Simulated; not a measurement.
# SnGe5: a trial structure relaxed, part 2 of 3

The task: take a trial cell of SnGe5 to zero force and stress.

DFT PBE, scalar-relativistic, plane waves, PAW. The steps go on from the part before.

### Step 3. Coarse relaxation

The input, input.yaml:

```yaml
crystal:
  lattice:
    - [3.08439539, 0.0, 0.0]
    - [0.0, 3.08439539, 0.0]
    - [0.0, 0.0, 13.08598138]
  atoms:
    - { symbol: Sn, position: [0.0, 0.0, 0.0] }
    - { symbol: Ge, position: [0.5, 0.5, 0.16666667] }
    - { symbol: Ge, position: [0.0, 0.0, 0.33333333] }
    - { symbol: Ge, position: [0.5, 0.5, 0.5] }
    - { symbol: Ge, position: [0.0, 0.0, 0.66666667] }
    - { symbol: Ge, position: [0.5, 0.5, 0.83333333] }
basis:
  ecutwfc: 420
kpoints:
  mp_grid: { grid: [6, 6, 2] }
hamiltonian:
  xc: pbe
scf:
  occupations: { method: gaussian, width: 0.1 }
  lower_state_search: "off"
output:
  forces: true
  stress: true
  eigenvalues: true
relax:
  adjacent_minimum: "off"
  f_tol: 0.04
  max_steps: 70
  cell: { stress_tol: 0.4 }
```

The run is started by

```console
dft run input.yaml --threads 1 --pin off --max-ram 2560MiB --backend cpu --events-out ev --progress --plain --runs-dir out
```

Output:

```text
Warning: RAYON_NUM_THREADS=1 ignored (pool sized by the plan → 1); use --threads N
Engine: dft, x86_64-unknown-linux-gnu
Pseudopotentials: kind: paw
Pseudopotential: Sn, paw, valence charge 14, recommended cutoff 420 eV (normal), Sn.paw
Pseudopotential: Ge, paw, valence charge 14, recommended cutoff 420 eV (normal), Ge.paw
Functional definition: PBE
  parameter kappa = 0.804
  parameter beta = 0.06672455060314922
  exchange = pbe_x(kappa = kappa, mu = beta*pi^2/3)
  correlation = pbe_c(beta = beta)
Crystal: 6 atoms, lattice volume = 124.493 Å³
Basis set: ecut = 420 eV, 2459 PW (Γ), exchange–correlation on 48×48×180 points (8 copies of the dense FFT grid, shifted against one another)
Bands: 51, of which v1, the nominal top of the filled ones, is band 42 counted from 1 (41 counted from 0)
Symmetry: 16 space group operations
Space group: P4/mmm (ITA 123), of the structure as read, at distance tolerance 5.0e-5 Å
k-points: 20 of 72
Non-local potential: Sn, projectors of the file, l = 0: 2, l = 1: 2, l = 2: 2, l = 3: 2
Non-local potential: Ge, projectors of the file, l = 0: 2, l = 1: 2, l = 2: 3, l = 3: 1
PAW form: soft (Blöchl's): semilocal exchange-correlation on the pseudo side does not see the compensation charge
PAW one-centre angular grid: Sn, 590 points (default); XC on 64 Gauss nodes
PAW one-centre angular grid: Ge, 590 points (default); XC on 64 Gauss nodes
Initial density: superposition of atomic densities (neutral atoms: chi_scale 0, normalization atom), corrected by the library's trained network
Initial wavefunctions: pseudopotential atomic-orbital guess
Functional: x = pbe(κ = 0.804, μ = 0.2195149727645171), c = pbe(β = 0.06672455060314922)
SCF iter   1: F=—  HF=-27496.792437 eV  |F-HF|=—  |Δ(HF+E_count)|=         —  Δρ=2.63e-3  dr2=7.88e-2  ethr=1.77e-3  ⟨swp⟩=7.3  Hψ=3708  notcnv=0
preconditioner: auto → Kerker (q_TF=auto, 2.555 Å⁻¹)  [metal: Δε(μ)=0.007 eV  Ē_g=21.702 eV  σ=0.100 eV  W_gap=0.04  n_scr=38 (ndim 8)  ℏωp=30.5 eV  f_vac=0.000  D(μ)=5.76/eV (n_scr^D=52)]
SCF iter   2: F=—  HF=-27496.785946 eV  |F-HF|=—  |Δ(HF+E_count)|=   6.49e-3  Δρ=1.56e-3  dr2=2.36e-2  ethr=9.39e-5  ⟨swp⟩=1.0  Hψ=1180  notcnv=0
SCF iter   3: F=—  HF=-27496.784512 eV  |F-HF|=—  |Δ(HF+E_count)|=   1.43e-3  Δρ=7.59e-4  dr2=7.88e-4  ethr=2.81e-5  ⟨swp⟩=2.5  Hψ=1651  notcnv=0
SCF iter   4: F=—  HF=-27496.783845 eV  |F-HF|=—  |Δ(HF+E_count)|=   6.66e-4  Δρ=2.40e-4  dr2=7.42e-5  ethr=9.38e-7  ⟨swp⟩=2.0  Hψ=1800  notcnv=0
SCF iter   5: F=—  HF=-27496.783806 eV  |F-HF|=—  |Δ(HF+E_count)|=   3.88e-5  Δρ=1.28e-4  dr2=1.53e-5  ethr=8.83e-8  ⟨swp⟩=2.0  Hψ=1805  notcnv=0
SCF iter   6: F=—  HF=-27496.783798 eV  |F-HF|=—  |Δ(HF+E_count)|=   8.01e-6  Δρ=5.33e-5  dr2=4.13e-6  ethr=1.82e-8  ⟨swp⟩=2.0  Hψ=1297  notcnv=0
SCF iter   7: F=—  HF=-27496.783798 eV  |F-HF|=—  |Δ(HF+E_count)|=   9.02e-7  Δρ=9.70e-6  dr2=1.63e-7  ethr=4.92e-9  ⟨swp⟩=2.0  Hψ=1670  notcnv=0
SCF iter   8: F=-27496.783798 eV  HF=-27496.783798 eV  |F-HF|=6.41e-8  |Δ(HF+E_count)|=   2.09e-8  Δρ=4.49e-6  dr2=1.88e-8  ethr=1.19e-10  ⟨swp⟩=7.9  Hψ=3699  notcnv=0
SCF 1 converged in 8 iterations: F = -27496.783798 eV  dr2 = 1.88e-8
relax step   1: F+E_penalty+E_count = -27496.78379753 eV  Δ(F+E_penalty+E_count) = +0.000e0 eV  max|allowed force component| = 7.104e-1 eV/Å  Δτ_max = 0.0000 Å  P = +1.422 GPa  Ω = 124.493 Å³  (8 SCF iters, dr2 threshold 1.00e-7 eV, accepted)
Crystal: 6 atoms, lattice volume = 127.746 Å³
Basis set: ecut = 420 eV, 2515 PW (Γ), exchange–correlation on 48×48×180 points (8 copies of the dense FFT grid, shifted against one another)
Initial density: handed on by an earlier stage of this run
Initial wavefunctions: those handed on with the density
iter 1 solved again at ethr=7.65e-4 eV; its pass at ethr=3.10e-3 eV (dr2=6.43e-1 eV) is discarded
SCF iter   1: F=—  HF=-27497.102746 eV  |F-HF|=—  |Δ(HF+E_count)|=         —  Δρ=5.60e-3  dr2=6.32e-1  ethr=7.65e-4  ⟨swp⟩=1.1  Hψ=5152  notcnv=0
preconditioner: auto → Kerker (q_TF=auto, 2.544 Å⁻¹)  [metal: Δε(μ)=0.028 eV  Ē_g=21.609 eV  σ=0.100 eV  W_gap=0.16  n_scr=38 (ndim 8)  ℏωp=30.1 eV  f_vac=0.000  D(μ)=4.50/eV (n_scr^D=38)]
SCF iter   2: F=—  HF=-27497.080394 eV  |F-HF|=—  |Δ(HF+E_count)|=   2.24e-2  Δρ=3.53e-3  dr2=2.65e-1  ethr=7.53e-4  ⟨swp⟩=1.0  Hψ=1020  notcnv=0
SCF iter   3: F=—  HF=-27497.065632 eV  |F-HF|=—  |Δ(HF+E_count)|=   1.48e-2  Δρ=1.05e-3  dr2=7.81e-4  ethr=3.16e-4  ⟨swp⟩=1.8  Hψ=1052  notcnv=0
SCF iter   4: F=—  HF=-27497.065120 eV  |F-HF|=—  |Δ(HF+E_count)|=   5.12e-4  Δρ=4.85e-4  dr2=3.63e-4  ethr=9.30e-7  ⟨swp⟩=2.1  Hψ=1941  notcnv=0
SCF iter   5: F=—  HF=-27497.064979 eV  |F-HF|=—  |Δ(HF+E_count)|=   1.41e-4  Δρ=1.60e-4  dr2=2.50e-4  ethr=4.32e-7  ⟨swp⟩=2.8  Hψ=1774  notcnv=0
SCF iter   6: F=—  HF=-27497.064967 eV  |F-HF|=—  |Δ(HF+E_count)|=   1.20e-5  Δρ=4.88e-5  dr2=1.96e-5  ethr=2.98e-7  ⟨swp⟩=1.3  Hψ=1015  notcnv=0
SCF iter   7: F=—  HF=-27497.064966 eV  |F-HF|=—  |Δ(HF+E_count)|=   4.47e-7  Δρ=1.71e-5  dr2=6.37e-7  ethr=2.33e-8  ⟨swp⟩=2.7  Hψ=1750  notcnv=0
SCF iter   8: F=-27497.064966 eV  HF=-27497.064966 eV  |F-HF|=5.73e-8  |Δ(HF+E_count)|=   2.38e-7  Δρ=6.01e-6  dr2=9.85e-8  ethr=7.14e-10  ⟨swp⟩=6.6  Hψ=3657  notcnv=0
SCF 2 converged in 8 iterations: F = -27497.064966 eV  dr2 = 9.85e-8
relax step   2: F+E_penalty+E_count = -27497.06496587 eV  Δ(F+E_penalty+E_count) = -2.812e-1 eV  max|allowed force component| = 3.949e-1 eV/Å  Δτ_max = 0.1973 Å  P = -0.887 GPa  Ω = 127.746 Å³  energy of the carried Pulay correction = -6.394e-4 eV  (8 SCF iters, dr2 threshold 6.00e-7 eV, accepted)
Crystal: 6 atoms, lattice volume = 122.139 Å³
Basis set: ecut = 420 eV, 2393 PW (Γ), exchange–correlation on 48×48×180 points (8 copies of the dense FFT grid, shifted against one another)
iter 1 solved again at ethr=2.04e-4 eV; its pass at ethr=3.10e-3 eV (dr2=1.72e-1 eV) is discarded
SCF iter   1: F=—  HF=-27497.258252 eV  |F-HF|=—  |Δ(HF+E_count)|=         —  Δρ=5.04e-3  dr2=1.72e-1  ethr=2.04e-4  ⟨swp⟩=1.1  Hψ=4893  notcnv=0
preconditioner: auto → Kerker (q_TF=auto, 2.563 Å⁻¹)  [metal: Δε(μ)=0.070 eV  Ē_g=21.758 eV  σ=0.100 eV  W_gap=0.36  n_scr=38 (ndim 8)  ℏωp=30.8 eV  f_vac=0.000  D(μ)=3.65/eV (n_scr^D=28)]
SCF iter   2: F=—  HF=-27497.249938 eV  |F-HF|=—  |Δ(HF+E_count)|=   8.31e-3  Δρ=3.27e-3  dr2=8.50e-2  ethr=2.04e-4  ⟨swp⟩=1.0  Hψ=1020  notcnv=0
SCF iter   3: F=—  HF=-27497.242429 eV  |F-HF|=—  |Δ(HF+E_count)|=   7.51e-3  Δρ=6.34e-4  dr2=3.29e-4  ethr=1.01e-4  ⟨swp⟩=1.6  Hψ=1071  notcnv=0
SCF iter   4: F=—  HF=-27497.242337 eV  |F-HF|=—  |Δ(HF+E_count)|=   9.19e-5  Δρ=2.81e-4  dr2=1.24e-4  ethr=3.91e-7  ⟨swp⟩=2.0  Hψ=1913  notcnv=0
SCF iter   5: F=—  HF=-27497.242314 eV  |F-HF|=—  |Δ(HF+E_count)|=   2.24e-5  Δρ=1.18e-4  dr2=4.82e-5  ethr=1.48e-7  ⟨swp⟩=2.0  Hψ=1811  notcnv=0
SCF iter   6: F=—  HF=-27497.242312 eV  |F-HF|=—  |Δ(HF+E_count)|=   2.82e-6  Δρ=3.75e-5  dr2=1.25e-5  ethr=5.74e-8  ⟨swp⟩=2.0  Hψ=1257  notcnv=0
SCF iter   7: F=-27497.242311 eV  HF=-27497.242311 eV  |F-HF|=1.67e-7  |Δ(HF+E_count)|=   7.10e-7  Δρ=1.28e-5  dr2=2.26e-7  ethr=7.14e-10  ⟨swp⟩=5.7  Hψ=4183  notcnv=0
the search or the solves at the SCF's close seem to have found levels that the self-consistency loop had missed (the run counts 1). By its estimate they hold under 1e-12 electrons; where the run keeps them, the occupations were computed again with them
SCF 3 converged in 7 iterations: F = -27497.242311 eV  dr2 = 2.26e-7
relax step   3: F+E_penalty+E_count = -27497.24231070 eV  Δ(F+E_penalty+E_count) = -1.773e-1 eV  max|allowed force component| = 4.978e-2 eV/Å  Δτ_max = 0.1952 Å  P = +1.765 GPa  Ω = 122.139 Å³  energy of the carried Pulay correction = +4.733e-4 eV  (7 SCF iters, dr2 threshold 6.00e-7 eV, accepted)
[... 12 lines left out ...]
relax step   4: F+E_penalty+E_count = -27497.39814084 eV  Δ(F+E_penalty+E_count) = -1.558e-1 eV  max|allowed force component| = 3.362e-1 eV/Å  Δτ_max = 0.1157 Å  P = +0.803 GPa  Ω = 124.144 Å³  energy of the carried Pulay correction = +6.975e-5 eV  (6 SCF iters, dr2 threshold 6.00e-7 eV, accepted)
[... 11 lines left out ...]
relax step   5: F+E_penalty+E_count = -27497.47776756 eV  Δ(F+E_penalty+E_count) = -7.963e-2 eV  max|allowed force component| = 1.413e-1 eV/Å  Δτ_max = 0.0613 Å  P = -0.537 GPa  Ω = 126.610 Å³  energy of the carried Pulay correction = -4.180e-4 eV  (6 SCF iters, dr2 threshold 6.00e-7 eV, accepted)
[... 10 lines left out ...]
relax step   6: F+E_penalty+E_count = -27497.50986463 eV  Δ(F+E_penalty+E_count) = -3.210e-2 eV  max|allowed force component| = 1.845e-1 eV/Å  Δτ_max = 0.0494 Å  P = -0.509 GPa  Ω = 125.467 Å³  energy of the carried Pulay correction = -1.932e-4 eV  (6 SCF iters, dr2 threshold 6.00e-7 eV, accepted)
[... 10 lines left out ...]
relax step   7: F+E_penalty+E_count = -27497.54142519 eV  Δ(F+E_penalty+E_count) = -3.156e-2 eV  max|allowed force component| = 7.870e-2 eV/Å  Δτ_max = 0.0366 Å  P = -0.233 GPa  Ω = 124.821 Å³  energy of the carried Pulay correction = -6.507e-5 eV  (5 SCF iters, dr2 threshold 6.00e-7 eV, accepted)
[... 11 lines left out ...]
relax step   8: F+E_penalty+E_count = -27497.54539204 eV  Δ(F+E_penalty+E_count) = -3.967e-3 eV  max|allowed force component| = 2.305e-2 eV/Å  Δτ_max = 0.0383 Å  P = +0.096 GPa  Ω = 124.041 Å³  energy of the carried Pulay correction = +9.028e-5 eV  (6 SCF iters, dr2 threshold 3.87e-7 eV, accepted)
Basis set: ecut = 420 eV, 2413 PW (Γ), exchange–correlation on 48×48×150 points (8 copies of the dense FFT grid, shifted against one another)
Initial wavefunctions: pseudopotential atomic-orbital guess (no wavefunctions were taken with the density)
iter 1 solved again at ethr=4.99e-7 eV; its pass at ethr=3.10e-3 eV (dr2=4.19e-4 eV) is discarded
SCF iter   1: F=—  HF=-27497.498866 eV  |F-HF|=—  |Δ(HF+E_count)|=         —  Δρ=3.22e-3  dr2=3.20e-4  ethr=4.99e-7  ⟨swp⟩=2.4  Hψ=5672  notcnv=0
preconditioner: auto → Kerker (q_TF=auto, 2.557 Å⁻¹)  [metal: Δε(μ)=0.008 eV  Ē_g=21.633 eV  σ=0.100 eV  W_gap=0.05  n_scr=36 (ndim 8)  ℏωp=30.6 eV  f_vac=0.000  D(μ)=2.69/eV (n_scr^D=18)]
SCF iter   2: F=—  HF=-27497.540761 eV  |F-HF|=—  |Δ(HF+E_count)|=   4.19e-2  Δρ=1.64e-3  dr2=8.55e-5  ethr=3.81e-7  ⟨swp⟩=2.9  Hψ=1791  notcnv=0
SCF iter   3: F=—  HF=-27497.554647 eV  |F-HF|=—  |Δ(HF+E_count)|=   1.39e-2  Δρ=3.06e-4  dr2=3.69e-6  ethr=1.02e-7  ⟨swp⟩=2.0  Hψ=1281  notcnv=0
SCF iter   4: F=—  HF=-27497.555107 eV  |F-HF|=—  |Δ(HF+E_count)|=   4.60e-4  Δρ=1.85e-5  dr2=5.13e-7  ethr=4.40e-9  ⟨swp⟩=2.0  Hψ=1791  notcnv=0
SCF iter   5: F=—  HF=-27497.555107 eV  |F-HF|=—  |Δ(HF+E_count)|=   1.49e-7  Δρ=7.08e-6  dr2=1.03e-7  ethr=6.10e-10  ⟨swp⟩=2.0  Hψ=1860  notcnv=0
SCF iter   6: F=—  HF=-27497.555107 eV  |F-HF|=—  |Δ(HF+E_count)|=   8.77e-9  Δρ=3.23e-6  dr2=2.33e-8  ethr=1.22e-10  ⟨swp⟩=2.0  Hψ=1858  notcnv=0
SCF iter   7: F=—  HF=-27497.555107 eV  |F-HF|=—  |Δ(HF+E_count)|=   1.12e-9  Δρ=1.37e-6  dr2=4.79e-9  ethr=2.77e-11  ⟨swp⟩=1.1  Hψ=1021  notcnv=0
SCF iter   8: F=-27497.555107 eV  HF=-27497.555107 eV  |F-HF|=3.64e-10  |Δ(HF+E_count)|=  3.31e-10  Δρ=5.17e-7  dr2=6.89e-10  ethr=4.57e-12  ⟨swp⟩=4.0  Hψ=3000  notcnv=0
SCF 9 converged in 8 iterations: F = -27497.555107 eV  dr2 = 6.89e-10
relax step   9: F+E_penalty+E_count = -27497.55510699 eV  Δ(F+E_penalty+E_count) = -9.715e-3 eV  max|allowed force component| = 2.324e-2 eV/Å  Δτ_max = 0.0000 Å  P = +0.287 GPa  Ω = 124.041 Å³  stress off target by 3.03e-1 GPa  SCF on the basis re-selected at this cell (its energy is not comparable with the rows above)  (8 SCF iters)
basis re-selected at this cell: Δ(F+E_penalty+E_count) = -9.715e-3 eV, ΔP = +0.191 GPa vs the last step (what re-selecting the basis moved, of the pressure what is left beyond the Pulay correction that the steps carried, after the strain that the cell walked since its last selection, with what the two solves' SCF thresholds leave and, on support functions, any second-order correction that the steps lacked; it is no measure of the basis error at this ecutwfc). The dense FFT grid was sized anew with the basis: this SCF ran on 24×24×75 points, the steps before it on 24×24×90, so part of this shift can come from that change (see relax.cell in the input reference). This SCF's stress stands 3.03e-1 GPa from its target on what of the cell is left free (relax.cell.stress_tol is 4.00e-1 GPa) and its largest allowed force component is 2.32e-2 eV/Å (relax.f_tol is 4.00e-2 eV/Å): within both
SCF converged after 8 iterations
Free energy (F): -27497.555107 eV
Harris-Foulkes:  -27497.555107 eV  (|F-HF|=3.64e-10)
Internal energy: -27497.541683 eV  (E = F + TS)
E sigma→0 (E₀):  -27497.548395 eV
Entropy (-TS):   -0.013424 eV (-2.237 meV/atom)
Fermi energy:    10.575334 eV
--- Per-component energies (eV) ---
  E_band       = -670.461542
  E_kinetic    = 735.142062
  E_local      = -11848.651431  (includes V_loc(G=0)·N_el)
  E_nonlocal   = 2041.352955
  E_hartree    = 5350.354065
  E_xc         = -760.402624
  E_vxc        = -418.147682  (∫ρ·V_xc dr)
  E_paw        = -14214.254167  (= ΣΔE_a)
  E_vpaw       = -1880.867717  (= ΣTr[D̂ρ^β])
  E_aug_tail   = 0.001462  (compensation charges beyond the density's cutoff)
  E_ewald      = -8801.084003
  E_smearing   = -0.013424  (= −TS)
  E_closure    = -0.000000  (closes the sum)
  Σ components = -27497.555107   (vs F -27497.555107, Δ=0.00e0)
--- Forces (eV/Å), atoms counted from 1 ---
  atom   1  Sn     0.00000000     0.00000000     0.00000000
  atom   2  Ge     0.00000000     0.00000000    -0.02324191
  atom   3  Ge     0.00000000     0.00000000    -0.00906048
  atom   4  Ge     0.00000000     0.00000000     0.00000000
  atom   5  Ge     0.00000000     0.00000000     0.00906048
  atom   6  Ge     0.00000000     0.00000000     0.02324191
  max |Σ_I F_I| component: 3.47e-18 eV/Å
--- Stress (GPa, compression-positive) ---
        0.303087       0.000000       0.000000
        0.000000       0.303087       0.000000
        0.000000       0.000000       0.254802
  P = ⅓ Tr σ = 0.2870 GPa (2.870 kbar)
--- Band table (eV; the first three rows and the last of 20) ---
  k-point 0: bands = ["-14.0304", "-14.0205", "-14.0136", "-14.0136", "-14.0086", "-13.9672", "-13.9588", "-13.9506", "-13.9428", "-13.9428", "-13.9383", "-13.9378", "-13.9327", "-13.9327", "-13.9316", "-13.9006", "-13.8987", "-13.8871", "-13.8827", "-13.8756", "-13.8756", "-13.8680", "-13.8680", "-13.8673", "-13.8642", "-10.8761", "-10.7967", "-10.7402", "-10.7402", "-10.7210", "-1.9654", "-0.9589", "-0.1075", "3.0777", "3.3705", "7.7377", "9.5071", "10.5824", "10.5824", "11.5135", "11.5936", "11.5936", "12.1819", "12.6951", "12.6951", "14.4049", "15.3401", "15.5421", "15.8039", "15.8039", "16.0680"]
  k-point 1: bands = ["-14.0304", "-14.0205", "-14.0136", "-14.0136", "-14.0086", "-13.9672", "-13.9587", "-13.9507", "-13.9428", "-13.9428", "-13.9388", "-13.9382", "-13.9327", "-13.9327", "-13.9307", "-13.9008", "-13.8985", "-13.8860", "-13.8837", "-13.8758", "-13.8758", "-13.8679", "-13.8679", "-13.8674", "-13.8640", "-10.8761", "-10.7967", "-10.7402", "-10.7402", "-10.7210", "-1.8353", "-1.3822", "0.9851", "1.2159", "5.7656", "5.8127", "10.2232", "10.7005", "10.7005", "10.9758", "11.2314", "11.2314", "13.4558", "13.4925", "13.5977", "13.5977", "14.1351", "14.1351", "15.4635", "15.8588", "16.4879"]
  k-point 2: bands = ["-14.0242", "-14.0174", "-14.0146", "-14.0139", "-14.0131", "-13.9624", "-13.9594", "-13.9524", "-13.9517", "-13.9373", "-13.9370", "-13.9366", "-13.9358", "-13.9244", "-13.9238", "-13.9033", "-13.9021", "-13.8894", "-13.8856", "-13.8765", "-13.8713", "-13.8709", "-13.8681", "-13.8654", "-13.8601", "-10.8538", "-10.7831", "-10.7542", "-10.7389", "-10.7315", "-1.6047", "-0.5993", "0.2551", "3.3917", "3.6533", "6.3673", "8.4113", "9.3438", "9.9062", "10.3312", "10.9552", "11.9357", "12.5498", "12.6649", "13.0356", "13.5365", "13.9395", "15.4427", "16.0074", "16.1094", "17.3279"]
  k-point 19: bands = ["-14.0332", "-14.0332", "-14.0187", "-14.0042", "-13.9756", "-13.9633", "-13.9633", "-13.9488", "-13.9465", "-13.9465", "-13.9370", "-13.9272", "-13.9271", "-13.9009", "-13.9007", "-13.8915", "-13.8896", "-13.8875", "-13.8870", "-13.8778", "-13.8778", "-13.8752", "-13.8752", "-13.8621", "-13.8621", "-10.8212", "-10.7845", "-10.7845", "-10.7181", "-10.6616", "3.4985", "3.7154", "3.9333", "4.2360", "4.8176", "5.9714", "5.9714", "6.1150", "6.3676", "6.3676", "8.9852", "8.9852", "8.9985", "8.9985", "9.2478", "9.3837", "11.9696", "12.6475", "12.9924", "13.1109", "13.7613"]
--- Relaxed structure (8 steps of the walk, 8 accepted, 1 SCFs on fresh bases) ---
  F+E_penalty+E_count = -27497.55510699 eV   max|allowed force component| = 2.324e-2 eV/Å   (the final SCF, on the basis selected at the relaxed cell)
  cell:  # Å, volume = 124.0409 Å³
    - [3.3813814164240013, -5.948375904789174e-35, 0.0]
    - [-5.948375904789174e-35, 3.3813814164240013, 0.0]
    - [0.0, 0.0, 10.848675737736658]
  atoms:
    - { symbol: Sn, position: [1.972422812347584e-34, -3.3334433349650015e-35, 2.2093916454087748e-19] }
    - { symbol: Ge, position: [0.5, 0.5, 0.1926458246914876] }
    - { symbol: Ge, position: [-5.510750957168969e-34, -3.089532847040733e-36, 0.33784108409019503] }
    - { symbol: Ge, position: [0.5, 0.5, 0.5] }
    - { symbol: Ge, position: [-3.764351863631208e-34, -1.9675446025890982e-35, 0.662158915909805] }
    - { symbol: Ge, position: [0.5, 0.5, 0.8073541753085123] }
```

It took 44 s on 1 thread of Intel Xeon 6975P-C (Granite Rapids), shared host; peak memory 0.49 GiB.

Step by step:

| step | E - E(step 1) (eV/cell) | largest force component (eV/Å) | pressure (GPa) | volume (Å³) |
| --- | --- | --- | --- | --- |
| 1 | 0.0000 | 0.7104 | 1.42 | 124.49 |
| 2 | -0.2812 | 0.3949 | -0.89 | 127.75 |
| 3 | -0.4585 | 0.0498 | 1.77 | 122.14 |
| 4 | -0.6143 | 0.3362 | 0.80 | 124.14 |
| 5 | -0.6940 | 0.1413 | -0.54 | 126.61 |
| 6 | -0.7261 | 0.1845 | -0.51 | 125.47 |
| 7 | -0.7576 | 0.0787 | -0.23 | 124.82 |
| 8 | -0.7616 | 0.0231 | 0.10 | 124.04 |
| 9 | -0.7713 | 0.0232 | 0.29 | 124.04 |

Step 1 is the start. Step 9 repeats the geometry before it on a plane-wave basis chosen anew for that cell, so its energy need not be comparable with the rows above.

|  | before | after | change |
| --- | --- | --- | --- |
| a (Å) | 3.084 | 3.381 | +9.6 % |
| b (Å) | 3.084 | 3.381 | +9.6 % |
| c (Å) | 13.086 | 10.849 | -17.1 % |
| volume (Å³/atom) | 20.75 | 20.67 | -0.4 % |
| shortest distance (Å) | 3.084 | 2.863 | -7.2 % |
| space group (0.01 Å) | P4/mmm | P4/mmm | same |

The run keeps the 16 symmetry operations of the start, so it could not have lowered the symmetry.

(Continued in part 3 of 3.)
